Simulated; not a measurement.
**interstitial Cu in Mg2Si: molecular dynamics**

Aim: see whether the interstitial stays in its void or moves on. The start is relaxed first. Runs: 80 steps of 2 fs at constant energy, with velocities drawn for 3000 K; 110 steps of 2 fs at constant energy, with velocities drawn for 2100 K. The host cell (Fm-3m) has 12 atoms; the extra atom is the last.

Program: an electronic-structure code. Level of theory: DFT PBE, plane waves, PAW, scalar-relativistic, no spin polarisation. These are calculated values, not measurements.

## Step 1: Starting point

The cell holds 13 atoms (CuMg8Si4): a = 6.350 Å, b = 6.350 Å, c = 6.350 Å, α = 90.00°, β = 90.00°, γ = 90.00°.

As a file:

```xyz
13
Lattice="6.3500 0.0000 0.0000 0.0000 6.3500 0.0000 0.0000 0.0000 6.3500" Properties=species:S:1:pos:R:3 pbc="T T T"
Mg    1.5875    1.5875    1.5875
Mg    4.7625    4.7625    4.7625
Si    0.0000    0.0000    0.0000
Mg    4.7625    4.7625    1.5875
Mg    1.5875    1.5875    4.7625
Si    3.1750    3.1750    0.0000
Mg    4.7625    1.5875    4.7625
Mg    1.5875    4.7625    1.5875
Si    3.1750    0.0000    3.1750
Mg    1.5875    4.7625    4.7625
Mg    4.7625    1.5875    1.5875
Si    0.0000    3.1750    3.1750
Cu   -0.0039   -0.0034    3.2522
```

## Step 2: Preparing the start

File input.yaml:

```yaml
accuracy: low
crystal:
  lattice:
    - [6.35, 0.0, 0.0]
    - [0.0, 6.35, 0.0]
    - [0.0, 0.0, 6.35]
  atoms:
    - { symbol: Mg, position: [0.25, 0.25, 0.25] }
    - { symbol: Mg, position: [0.75, 0.75, 0.75] }
    - { symbol: Si, position: [0.0, 0.0, 0.0] }
    - { symbol: Mg, position: [0.75, 0.75, 0.25] }
    - { symbol: Mg, position: [0.25, 0.25, 0.75] }
    - { symbol: Si, position: [0.5, 0.5, 0.0] }
    - { symbol: Mg, position: [0.75, 0.25, 0.75] }
    - { symbol: Mg, position: [0.25, 0.75, 0.25] }
    - { symbol: Si, position: [0.5, 0.0, 0.5] }
    - { symbol: Mg, position: [0.25, 0.75, 0.75] }
    - { symbol: Mg, position: [0.75, 0.25, 0.25] }
    - { symbol: Si, position: [0.0, 0.5, 0.5] }
    - { symbol: Cu, position: [-0.0006104, -0.0005387, 0.5121503] }
basis:
  ecutwfc: 420.0
kpoints:
  mp_grid: { grid: [2, 2, 2] }
hamiltonian:
  xc: pbe
scf:
  occupations: { method: fermi_dirac, width: 0.05 }
  lower_state_search: "off"
relax:
  f_tol: 0.08
  max_steps: 25
  adjacent_minimum: "off"
```

Command:

```bash
dft run input.yaml --threads 1 --pin off --max-ram 3072MiB --backend cpu --events-out ev --progress --plain --runs-dir out
```

Output, cut to the lines that bear on the results:

```text
Warning: RAYON_NUM_THREADS=1 ignored (pool sized by the plan → 1); use --threads N
[...]
Pseudopotentials: kind: paw
Pseudopotential: Mg, paw, valence charge 10, recommended cutoff 420 eV (normal), Mg.paw
Pseudopotential: Si, paw, valence charge 4, recommended cutoff 420 eV (normal), Si.paw
Pseudopotential: Cu, paw, valence charge 19, recommended cutoff 420 eV (normal), Cu.paw
Functional definition: PBE
[...]
Crystal: 13 atoms, lattice volume = 256.048 Å³
Basis set: ecut = 420 eV, 4945 PW (Γ), exchange–correlation on 90×90×90 points (8 copies of the dense FFT grid, shifted against one another)
Bands: 71, of which v1, the nominal top of the filled ones, is band 58 counted from 1 (57 counted from 0)
[...]
relax step   1: F+E_penalty+E_count = -24559.13635650 eV  Δ(F+E_penalty+E_count) = +0.000e0 eV  max|allowed force component| = 3.652e-1 eV/Å  Δτ_max = 0.0000 Å  (7 SCF iters, dr2 threshold 1.00e-4 eV, accepted)
[...]
relax step   3: F+E_penalty+E_count = -24559.28578983 eV  Δ(F+E_penalty+E_count) = -1.328e-1 eV  max|allowed force component| = 2.061e-1 eV/Å  Δτ_max = 0.0582 Å  (6 SCF iters, dr2 threshold 8.55e-6 eV, accepted)
[...]
relax step   4: F+E_penalty+E_count = -24559.30018590 eV  Δ(F+E_penalty+E_count) = -1.440e-2 eV  max|allowed force component| = 2.086e-1 eV/Å  Δτ_max = 0.0637 Å  (6 SCF iters, dr2 threshold 1.32e-5 eV, accepted)
[...]
SCF iter   2: F=—  HF=-24559.323714 eV  |F-HF|=—  |Δ(HF+E_count)|=   1.02e-2  Δρ=2.03e-3  dr2=7.02e-3  ethr=2.98e-5  ⟨swp⟩=2.0  Hψ=1106  notcnv=0  defer=19
```

## Step 3: The log goes on: start relaxed

The log, continued:

```text
SCF iter   3: F=—  HF=-24559.321154 eV  |F-HF|=—  |Δ(HF+E_count)|=   2.56e-3  Δρ=1.16e-3  dr2=2.09e-3  ethr=6.10e-6  ⟨swp⟩=2.0  Hψ=1055  notcnv=0  defer=19
SCF iter   4: F=—  HF=-24559.320675 eV  |F-HF|=—  |Δ(HF+E_count)|=   4.79e-4  Δρ=1.87e-4  dr2=1.13e-4  ethr=1.82e-6  ⟨swp⟩=2.0  Hψ=988  notcnv=0  defer=19
iter 5 did not close the SCF: its close was put off for the readings that it lacked (scf_convergence_deferred on its scf_iter line)
SCF iter   5: F=-24559.320679 eV  HF=-24559.320680 eV  |F-HF|=5.81e-7  |Δ(HF+E_count)|=   5.22e-6  Δρ=3.12e-5  dr2=3.27e-6  ethr=9.83e-8  ⟨swp⟩=2.0  Hψ=1002  notcnv=0  defer=19
SCF iter   6: F=-24559.320680 eV  HF=-24559.320680 eV  |F-HF|=1.04e-8  |Δ(HF+E_count)|=   8.55e-8  Δρ=7.83e-6  dr2=1.60e-7  ethr=2.84e-9  ⟨swp⟩=2.0  Hψ=1637  notcnv=0
SCF 5 converged in 6 iterations: F = -24559.320680 eV  dr2 = 1.60e-7
relax step   5: F+E_penalty+E_count = -24559.32067982 eV  Δ(F+E_penalty+E_count) = -2.049e-2 eV  max|allowed force component| = 2.235e-1 eV/Å  Δτ_max = 0.0670 Å  (6 SCF iters, dr2 threshold 1.35e-5 eV, accepted)
SCF iter   1: F=—  HF=-24559.354511 eV  |F-HF|=—  |Δ(HF+E_count)|=         —  Δρ=4.73e-3  dr2=3.74e-2  ethr=2.36e-4  ⟨swp⟩=4.8  Hψ=1202  notcnv=0  defer=19
preconditioner: auto → Resta (q_TF=auto, 2.388 Å⁻¹)  ε∞=6.5  [insulator: Δε(μ)=0.365 eV  Ē_g=6.499 eV  σ=0.050 eV  W_gap=0.63  n_scr=56 (ndim 8)  ℏωp=15.2 eV  f_vac=0.000  D(μ)=3.48/eV (n_scr^D=18)  ε∞_Penn≈6.5]
SCF iter   2: F=—  HF=-24559.343178 eV  |F-HF|=—  |Δ(HF+E_count)|=   1.13e-2  Δρ=2.06e-3  dr2=6.82e-3  ethr=3.26e-5  ⟨swp⟩=2.0  Hψ=1106  notcnv=0  defer=20
SCF iter   3: F=—  HF=-24559.340479 eV  |F-HF|=—  |Δ(HF+E_count)|=   2.70e-3  Δρ=1.14e-3  dr2=2.01e-3  ethr=5.93e-6  ⟨swp⟩=2.0  Hψ=1053  notcnv=0  defer=20
SCF iter   4: F=—  HF=-24559.340020 eV  |F-HF|=—  |Δ(HF+E_count)|=   4.60e-4  Δρ=1.67e-4  dr2=9.38e-5  ethr=1.75e-6  ⟨swp⟩=2.0  Hψ=983  notcnv=0  defer=20
iter 5 did not close the SCF: its close was put off for the readings that it lacked (scf_convergence_deferred on its scf_iter line)
SCF iter   5: F=-24559.340029 eV  HF=-24559.340030 eV  |F-HF|=6.92e-7  |Δ(HF+E_count)|=   1.02e-5  Δρ=2.83e-5  dr2=2.86e-6  ethr=8.16e-8  ⟨swp⟩=2.0  Hψ=1004  notcnv=0  defer=20
SCF iter   6: F=-24559.340030 eV  HF=-24559.340030 eV  |F-HF|=1.89e-9  |Δ(HF+E_count)|=   1.85e-7  Δρ=6.47e-6  dr2=1.25e-7  ethr=2.49e-9  ⟨swp⟩=2.0  Hψ=1552  notcnv=0
SCF 6 converged in 6 iterations: F = -24559.340030 eV  dr2 = 1.25e-7
relax step   6: F+E_penalty+E_count = -24559.34002959 eV  Δ(F+E_penalty+E_count) = -1.935e-2 eV  max|allowed force component| = 1.567e-1 eV/Å  Δτ_max = 0.0698 Å  (6 SCF iters, dr2 threshold 5.00e-5 eV, accepted)
iter 1 solved again at ethr=4.51e-4 eV; its pass at ethr=3.10e-3 eV (dr2=5.19e-1 eV) is discarded
SCF iter   1: F=—  HF=-24559.517646 eV  |F-HF|=—  |Δ(HF+E_count)|=         —  Δρ=1.79e-2  dr2=5.30e-1  ethr=4.51e-4  ⟨swp⟩=1.0  Hψ=2104  notcnv=0  defer=15
preconditioner: auto → Resta (q_TF=auto, 2.388 Å⁻¹)  ε∞=6.6  [insulator: Δε(μ)=0.364 eV  Ē_g=6.449 eV  σ=0.050 eV  W_gap=0.56  n_scr=56 (ndim 8)  ℏωp=15.2 eV  f_vac=0.000  D(μ)=3.36/eV (n_scr^D=18)  ε∞_Penn≈6.6]
SCF iter   2: F=—  HF=-24559.395364 eV  |F-HF|=—  |Δ(HF+E_count)|=   1.22e-1  Δρ=5.84e-3  dr2=5.81e-2  ethr=4.51e-4  ⟨swp⟩=2.0  Hψ=1031  notcnv=0  defer=15
SCF iter   3: F=—  HF=-24559.371307 eV  |F-HF|=—  |Δ(HF+E_count)|=   2.41e-2  Δρ=3.35e-3  dr2=1.89e-2  ethr=5.05e-5  ⟨swp⟩=2.0  Hψ=1205  notcnv=0  defer=15
SCF iter   4: F=—  HF=-24559.367492 eV  |F-HF|=—  |Δ(HF+E_count)|=   3.82e-3  Δρ=4.83e-4  dr2=7.86e-4  ethr=1.64e-5  ⟨swp⟩=2.0  Hψ=1014  notcnv=0  defer=15
SCF iter   5: F=—  HF=-24559.367554 eV  |F-HF|=—  |Δ(HF+E_count)|=   6.18e-5  Δρ=1.21e-4  dr2=3.80e-5  ethr=6.83e-7  ⟨swp⟩=2.0  Hψ=1011  notcnv=0  defer=15
SCF iter   6: F=-24559.367550 eV  HF=-24559.367550 eV  |F-HF|=1.83e-7  |Δ(HF+E_count)|=   3.64e-6  Δρ=2.45e-5  dr2=1.34e-6  ethr=1.05e-8  ⟨swp⟩=4.0  Hψ=1888  notcnv=0
SCF 7 converged in 6 iterations: F = -24559.367550 eV  dr2 = 1.34e-6
relax step   7: F+E_penalty+E_count = -24559.36754982 eV  Δ(F+E_penalty+E_count) = -2.752e-2 eV  max|allowed force component| = 3.970e-2 eV/Å  Δτ_max = 0.2000 Å  (6 SCF iters, dr2 threshold 1.21e-5 eV, accepted)
iter 1 solved again at ethr=1.16e-9 eV; its pass at ethr=3.10e-3 eV (dr2=1.34e-6 eV) is discarded
SCF iter   1: F=—  HF=-24559.367554 eV  |F-HF|=—  |Δ(HF+E_count)|=         —  Δρ=2.44e-5  dr2=1.34e-6  ethr=1.16e-9  ⟨swp⟩=1.1  Hψ=1391  notcnv=0  defer=15
preconditioner: auto → Resta (q_TF=auto, 2.388 Å⁻¹)  ε∞=6.4  [insulator: Δε(μ)=0.333 eV  Ē_g=6.537 eV  σ=0.050 eV  W_gap=0.54  n_scr=56 (ndim 8)  ℏωp=15.2 eV  f_vac=0.000  D(μ)=3.29/eV (n_scr^D=18)  ε∞_Penn≈6.4]
SCF iter   2: F=—  HF=-24559.367550 eV  |F-HF|=—  |Δ(HF+E_count)|=   4.30e-6  Δρ=1.70e-5  dr2=6.51e-7  ethr=1.16e-9  ⟨swp⟩=3.0  Hψ=1029  notcnv=0  defer=15
SCF iter   3: F=—  HF=-24559.367550 eV  |F-HF|=—  |Δ(HF+E_count)|=   4.00e-9  Δρ=8.29e-6  dr2=1.08e-7  ethr=5.66e-10  ⟨swp⟩=2.0  Hψ=684  notcnv=0  defer=15
iter 4 did not close the SCF: its close was put off for the readings that it lacked (scf_convergence_deferred on its scf_iter line)
SCF iter   4: F=-24559.367550 eV  HF=-24559.367550 eV  |F-HF|=3.55e-9  |Δ(HF+E_count)|=   8.81e-9  Δρ=1.94e-6  dr2=1.39e-8  ethr=9.42e-11  ⟨swp⟩=2.0  Hψ=1007  notcnv=0  defer=15
iter 5 did not close the SCF: its close was put off for the readings that it lacked (scf_convergence_deferred on its scf_iter line)
SCF iter   5: F=-24559.367550 eV  HF=-24559.367550 eV  |F-HF|=1.15e-9  |Δ(HF+E_count)|=   3.03e-9  Δρ=1.00e-6  dr2=2.63e-9  ethr=1.21e-11  ⟨swp⟩=2.0  Hψ=1015  notcnv=0  defer=15
SCF iter   6: F=-24559.367550 eV  HF=-24559.367550 eV  |F-HF|=4.37e-11  |Δ(HF+E_count)|=  2.58e-10  Δρ=2.60e-7  dr2=1.50e-10  ethr=2.29e-12  ⟨swp⟩=2.0  Hψ=1495  notcnv=0
SCF 8 converged in 6 iterations: F = -24559.367550 eV  dr2 = 1.50e-10
relax step   8: F+E_penalty+E_count = -24559.36755007 eV  Δ(F+E_penalty+E_count) = -2.476e-7 eV  max|allowed force component| = 3.971e-2 eV/Å  Δτ_max = 0.0000 Å  (6 SCF iters, accepted)
SCF converged after 6 iterations
Free energy (F): -24559.367550 eV
Harris-Foulkes:  -24559.367550 eV  (|F-HF|=4.37e-11)
Internal energy: -24559.342824 eV  (E = F + TS)
E sigma→0 (E₀):  -24559.355187 eV
Entropy (-TS):   -0.024726 eV (-1.902 meV/atom)
Fermi energy:    7.256715 eV
--- Per-component energies (eV) ---
  E_band       = -3283.154807
  E_kinetic    = 1065.831216
  E_local      = -19852.524708  (includes V_loc(G=0)·N_el)
  E_nonlocal   = 1261.031696
  E_hartree    = 7767.654845
  E_xc         = -540.830996
  E_vxc        = -600.091875  (∫ρ·V_xc dr)
  E_paw        = -6056.941042  (= ΣΔE_a)
  E_vpaw       = -692.711262  (= ΣTr[D̂ρ^β])
  E_aug_tail   = 0.000282  (compensation charges beyond the density's cutoff)
  E_ewald      = -8203.564118
  E_smearing   = -0.024726  (= −TS)
  E_closure    = -0.000000  (closes the sum)
  Σ components = -24559.367550   (vs F -24559.367550, Δ=0.00e0)
--- Forces (eV/Å), atoms counted from 1 ---
  atom   1  Mg    -0.00832456    -0.00906342     0.00763040
  atom   2  Mg     0.00264750     0.00193919    -0.00096757
  atom   3  Si     0.00573945     0.00654940     0.03971483
  atom   4  Mg     0.03014901     0.02929358     0.00998843
  atom   5  Mg    -0.01847064    -0.01912632    -0.01843428
  atom   6  Si     0.00219475     0.00299946    -0.00627410
  atom   7  Mg     0.03656482    -0.01457864    -0.03256389
  atom   8  Mg    -0.01500548     0.01762426     0.01527222
  atom   9  Si    -0.02889849     0.01044510     0.00007596
  atom  10  Mg    -0.01430819     0.03583419    -0.03240603
  atom  11  Mg     0.01770755    -0.01481860     0.01457015
  atom  12  Si     0.01061103    -0.02544686    -0.00040790
  atom  13  Cu    -0.02060525    -0.02164986     0.00380007
  max |Σ_I F_I| component: 1.71e-6 eV/Å
--- Relaxed structure (8 steps of the walk, 8 accepted, 0 SCFs on fresh bases) ---
  F+E_penalty+E_count = -24559.36755007 eV   max|allowed force component| = 3.971e-2 eV/Å
  atoms:
    - { symbol: Mg, position: [0.25300709166508223, 0.25271689092308275, 0.2464122217610148] }
    - { symbol: Mg, position: [0.7325181416384832, 0.7321959603139425, 0.7665271424133547] }
    - { symbol: Si, position: [0.003157185189353418, 0.0030378622816858683, -0.020716835959871137] }
    - { symbol: Mg, position: [0.7485788823498057, 0.7482933454448177, 0.23735586760606703] }
    - { symbol: Mg, position: [0.2578876156764511, 0.2577249265784721, 0.7433602534843547] }
    - { symbol: Si, position: [0.4956870128817925, 0.4958163304828072, 0.005998858154681281] }
    - { symbol: Mg, position: [0.7455579652862415, 0.2648772412763838, 0.7536259247340481] }
    - { symbol: Mg, position: [0.25678911617241224, 0.7573927501497841, 0.24307029802015648] }
    - { symbol: Si, position: [0.5182848735800496, 0.0034952588823270723, 0.49652511363243845] }
    - { symbol: Mg, position: [0.2646218906509989, 0.745761853565095, 0.7531161604498694] }
    - { symbol: Mg, position: [0.7574317229598782, 0.2567337516849042, 0.2429539649219476] }
    - { symbol: Si, position: [0.003719589669546127, 0.5175487834420257, 0.49639626793587993] }
    - { symbol: Cu, position: [-0.037851487720095035, -0.03613365502532891, 0.5475250628460581] }
```

Wall time 49 s (1 thread of Arm Neoverse V2, shared host); peak memory 0.5 GiB.

Relaxation path:

| step | energy from step 1 (eV/cell) | largest force component (eV/Å) |
| --- | --- | --- |
| 1 | 0.0000 | 0.3652 |
| 2 | -0.0167 | 0.3698 |
| 3 | -0.1494 | 0.2061 |
| 4 | -0.1638 | 0.2086 |
| 5 | -0.1843 | 0.2235 |
| 6 | -0.2037 | 0.1567 |
| 7 | -0.2312 | 0.0397 |
| 8 | -0.2312 | 0.0397 |

Step 1 is the start. Step 8 solves the same geometry again.

The atom that moved most is Cu13, by 0.40 Å.

## Step 4: Run 1

80 steps of 2 fs at constant energy, with velocities drawn for 3000 K, from the relaxed start.

File input.yaml:

```yaml
accuracy: low
crystal:
  lattice:
    - [6.35, 0.0, 0.0]
    - [0.0, 6.35, 0.0]
    - [0.0, 0.0, 6.35]
  atoms:
    - { symbol: Mg, position: [0.25300709, 0.25271689, 0.24641222] }
    - { symbol: Mg, position: [0.73251814, 0.73219596, 0.76652714] }
    - { symbol: Si, position: [0.00315719, 0.00303786, -0.02071684] }
    - { symbol: Mg, position: [0.74857888, 0.74829335, 0.23735587] }
    - { symbol: Mg, position: [0.25788762, 0.25772493, 0.74336025] }
    - { symbol: Si, position: [0.49568701, 0.49581633, 0.00599886] }
    - { symbol: Mg, position: [0.74555797, 0.26487724, 0.75362592] }
    - { symbol: Mg, position: [0.25678912, 0.75739275, 0.2430703] }
    - { symbol: Si, position: [0.51828487, 0.00349526, 0.49652511] }
    - { symbol: Mg, position: [0.26462189, 0.74576185, 0.75311616] }
    - { symbol: Mg, position: [0.75743172, 0.25673375, 0.24295396] }
    - { symbol: Si, position: [0.00371959, 0.51754878, 0.49639627] }
    - { symbol: Cu, position: [-0.03785149, -0.03613366, 0.54752506] }
basis:
  ecutwfc: 420.0
kpoints:
  mp_grid: { grid: [2, 2, 2] }
hamiltonian:
  xc: pbe
scf:
  occupations: { method: fermi_dirac, width: 0.05 }
  lower_state_search: "off"
md:
  timestep: 2
  n_steps: 80
  ensemble: nve
  temperature: 3000.0
  initial_velocities: maxwell_boltzmann
  seed: 142209
```

Command:

```bash
dft run input.yaml --threads 1 --pin off --max-ram 3072MiB --backend cpu --events-out ev --progress --plain --runs-dir out
```

Output, cut to the lines that bear on the results:

```text
Warning: md: disabling space-group detection — thermal motion breaks the input geometry's symmetry, so no spatial operation reduces the k-mesh or symmetrises the density; time reversal is kept, so that k and −k are solved as one point where they differ and the mesh holds both, and exact [...]
Warning: RAYON_NUM_THREADS=1 ignored (pool sized by the plan → 1); use --threads N
[...]
[... 3 set-up lines as earlier in the session ...]
[...]
md step    10: t =    20.00 fs  T =  1390.6 K  F+E_penalty+E_count = -24556.86535089 eV  E_kin = 2.157025 eV  conserved = -24554.70832632 eV  (7 SCF iters)
[...]
md step    15: t =    30.00 fs  T =   932.2 K  F+E_penalty+E_count = -24556.15314574 eV  E_kin = 1.446004 eV  conserved = -24554.70714141 eV  (5 SCF iters)
[...]
md step    18: t =    36.00 fs  T =  1176.9 K  F+E_penalty+E_count = -24556.53629766 eV  E_kin = 1.825541 eV  conserved = -24554.71075678 eV  (4 SCF iters)
md step    19: t =    38.00 fs  T =  1286.4 K  F+E_penalty+E_count = -24556.70715067 eV  E_kin = 1.995362 eV  conserved = -24554.71178875 eV  (4 SCF iters)
```

(Part 1 of 3 ends here.)
